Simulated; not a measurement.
# C (P6_3/mmc): cell relaxations under several functionals in Python

Aim: cell relaxations under several functionals, for C (P6_3/mmc), run from a script.

A COD entry behind a cell of this session may itself be a prediction, so a difference from it is no test against experiment.

Program: the Python package of the program. The levels of theory stand in the script. These are calculated values, not measurements.

### 1 The system

Symmetry: P6_3/mmc, No. 194, hexagonal system. Conventional cell: a = 2.522 Å, b = 2.522 Å, c = 4.119 Å, α = 90.00°, β = 90.00°, γ = 120.00°. C (site symmetry 3m) is surrounded by 4 C at 1.54 Å.

No structure file is read: the coordinates are typed or built in the script.

### 2 The code

run_lattice.py reads:

```python
"""How the lattice of C depends on the functional."""

import dft as az
import numpy as np

SETTINGS = {
    "width_ev": 0.05,
    "mesh": (10, 10, 5),
    "force_tol": 0.005,
}

def edges_and_angles(cell):
    cell = np.asarray(cell)
    a, b, c = np.linalg.norm(cell, axis=1)
    cosines = cell[1] @ cell[2] / (b * c), cell[0] @ cell[2] / (a * c), cell[0] @ cell[1] / (a * b)
    return (a, b, c, *np.degrees(np.arccos(cosines)))

crystal = (
    az.Lattice.from_parameters(2.5221, 2.5221, 4.1186, alpha=90, beta=90, gamma=120)
    .space_group(194)
    .atom("C", (1 / 3, 2 / 3, 0.0625))
)

calc = (
    crystal.calculation()
    .occupations(az.OccupationsMethod.FERMI_DIRAC, width=SETTINGS["width_ev"])
    .kpoints(*SETTINGS["mesh"], center="gamma")
    .relax(cell=True, force_tolerance=SETTINGS["force_tol"], max_steps=40)
)

levels = [("lda", "none"), ("r2scan", "d4"), ("pbe", "d4"), ("r2scan", "none")]
print("level            a       b       c    alpha   beta  gamma  V/atom  steps")
for name, dispersion in levels:
    seen = []
    run = calc.functional(name, dispersion=dispersion).session().plan()
    out = run.execute(on_event=lambda e: seen.append(e) if e["event"] == "relax_step" else None)
    cell = out.lattice.cell_ang
    label = name if dispersion == "none" else f"{name}+{dispersion}"
    print("{:13s} {:7.4f} {:7.4f} {:7.4f} {:6.2f} {:6.2f} {:6.2f}".format(label, *edges_and_angles(cell)), f"{abs(np.linalg.det(cell)) / len(out.lattice.sites):7.3f} {len(seen):5d}")
```

### 3 Running it

The run is started by

```
$ python run_lattice.py
```

The log of the run:

```text
level            a       b       c    alpha   beta  gamma  V/atom  steps
DeckWarning: basis.ecutwfc = 420 eV, auto-derived from the records' recommended cutoffs: set by C (normal level)
lda            2.4833  2.4833  4.1364  90.00  90.00 120.00   5.523     8
DeckWarning: basis.ecutwfc = 500 eV, auto-derived from the records' recommended cutoffs: set by C (their level for a meta-GGA)
r2scan+d4      2.4992  2.4992  4.1622  90.00  90.00 120.00   5.628     6
pbe+d4         2.5014  2.5014  4.1637  90.00  90.00 120.00   5.641     9
r2scan         2.5032  2.5032  4.1689  90.00  90.00 120.00   5.656     7
```

(Warnings from the package without file and line.)

Run time: 29 s. Hardware: 1 thread of Intel Xeon 6975P-C (Granite Rapids), shared host; peak memory 0.46 GiB.

### 4 What each run gave

From the records of these 4 runs:

| run | functional | dispersion | energy (eV/atom) | final volume (Å³/atom) | pressure (GPa) | SCF cycles in all | CPU time (s) |
| --- | --- | --- | --- | --- | --- | --- | --- |
| 1 | lda | none | -242.9675 | 5.52 | -0.01 | 32 | 2.9 |
| 2 | r2scan | d4 | -251.6168 | 5.63 | 0.04 | 24 | 10 |
| 3 | pbe | d4 | -250.9965 | 5.64 | 0.00 | 33 | 11 |
| 4 | r2scan | none | -251.5281 | 5.66 | 0.00 | 26 | 4.5 |

Totals hang on method, basis and potentials, so only like runs compare.

### 5 How the relaxation of run 1 went

Step by step:

| step | energy from step 1 (eV/cell) | largest force component (eV/Å) | pressure (GPa) | volume (Å³) |
| --- | --- | --- | --- | --- |
| 1 | 0.0000 | 0.0403 | -11.59 | 22.69 |
| 2 | -0.0368 | 0.4819 | -4.73 | 22.31 |
| 3 | -0.0472 | 0.2219 | -2.27 | 22.21 |
| 4 | -0.0500 | 0.0148 | -0.04 | 22.10 |
| 5 | -0.0501 | 0.0004 | 0.00 | 22.10 |
| 6 | -0.0463 | 0.0027 | -0.27 | 22.10 |
| 7 | -0.0464 | 0.0001 | -0.01 | 22.09 |
| 8 | -0.0463 | 0.0002 | -0.01 | 22.09 |

Step 1 is the start. Steps 6, 8 each repeat the geometry before them on a plane-wave basis chosen anew, so the energy can jump there without any move.

|  | before | after | change |
| --- | --- | --- | --- |
| a (Å) | 2.522 | 2.483 | -1.5 % |
| b (Å) | 2.522 | 2.483 | -1.5 % |
| c (Å) | 4.119 | 4.136 | +0.4 % |
| volume (Å³/atom) | 5.67 | 5.52 | -2.6 % |
| shortest distance (Å) | 1.544 | 1.525 | -1.3 % |
| space group (0.01 Å) | P6_3/mmc | P6_3/mmc | same |

Forces and stress were held to the start's 24 operations: a distortion of lower symmetry was not tested.

### 6 Path of the relaxation of run 4

Relaxation path:

```csv
step,E - E(step 1) (eV/cell),largest force component (eV/Å),pressure (GPa),volume (Å³)
1,0.0000,0.0609,-0.96,22.69
2,-0.0133,0.5668,-0.68,22.64
3,-0.0228,0.2472,-0.62,22.65
4,-0.0248,0.0284,0.44,22.60
5,-0.0248,0.0005,0.07,22.62
6,-0.0248,0.0000,0.00,22.62
7,-0.0248,0.0002,0.00,22.62
```

Step 1 is the start. Step 7 repeats the geometry before it on a plane-wave basis chosen anew for that cell, so its energy need not be comparable with the rows above.

|  | before | after | change |
| --- | --- | --- | --- |
| a (Å) | 2.522 | 2.503 | -0.7 % |
| b (Å) | 2.522 | 2.503 | -0.7 % |
| c (Å) | 4.119 | 4.169 | +1.2 % |
| volume (Å³/atom) | 5.67 | 5.66 | -0.3 % |
| shortest distance (Å) | 1.544 | 1.537 | -0.5 % |
| space group (0.01 Å) | P6_3/mmc | P6_3/mmc | same |

Forces and stress were held to the start's 24 operations: a distortion of lower symmetry was not tested.

### 7 Outcome

| quantity | value |
| --- | --- |
| runs compared | 4 |
| relaxed volume | 5.52 (lda) to 5.66 Å³/atom (r2scan) |

From smallest to largest: LDA (5.52 Å³ an atom, -2.6 % against the start), r2SCAN+D4 (5.63 Å³ an atom, -0.8 % against the start), PBE+D4 (5.64 Å³ an atom, -0.6 % against the start) and r2SCAN (5.66 Å³ an atom, -0.3 % against the start). The spread is 2.4 % in volume. In run 1, over 5 moves the cell shrank by 2.6 % in volume, and the space group stayed P6_3/mmc. In run 4, over 5 moves the cell shrank by 0.3 % in volume, and the space group stayed P6_3/mmc.
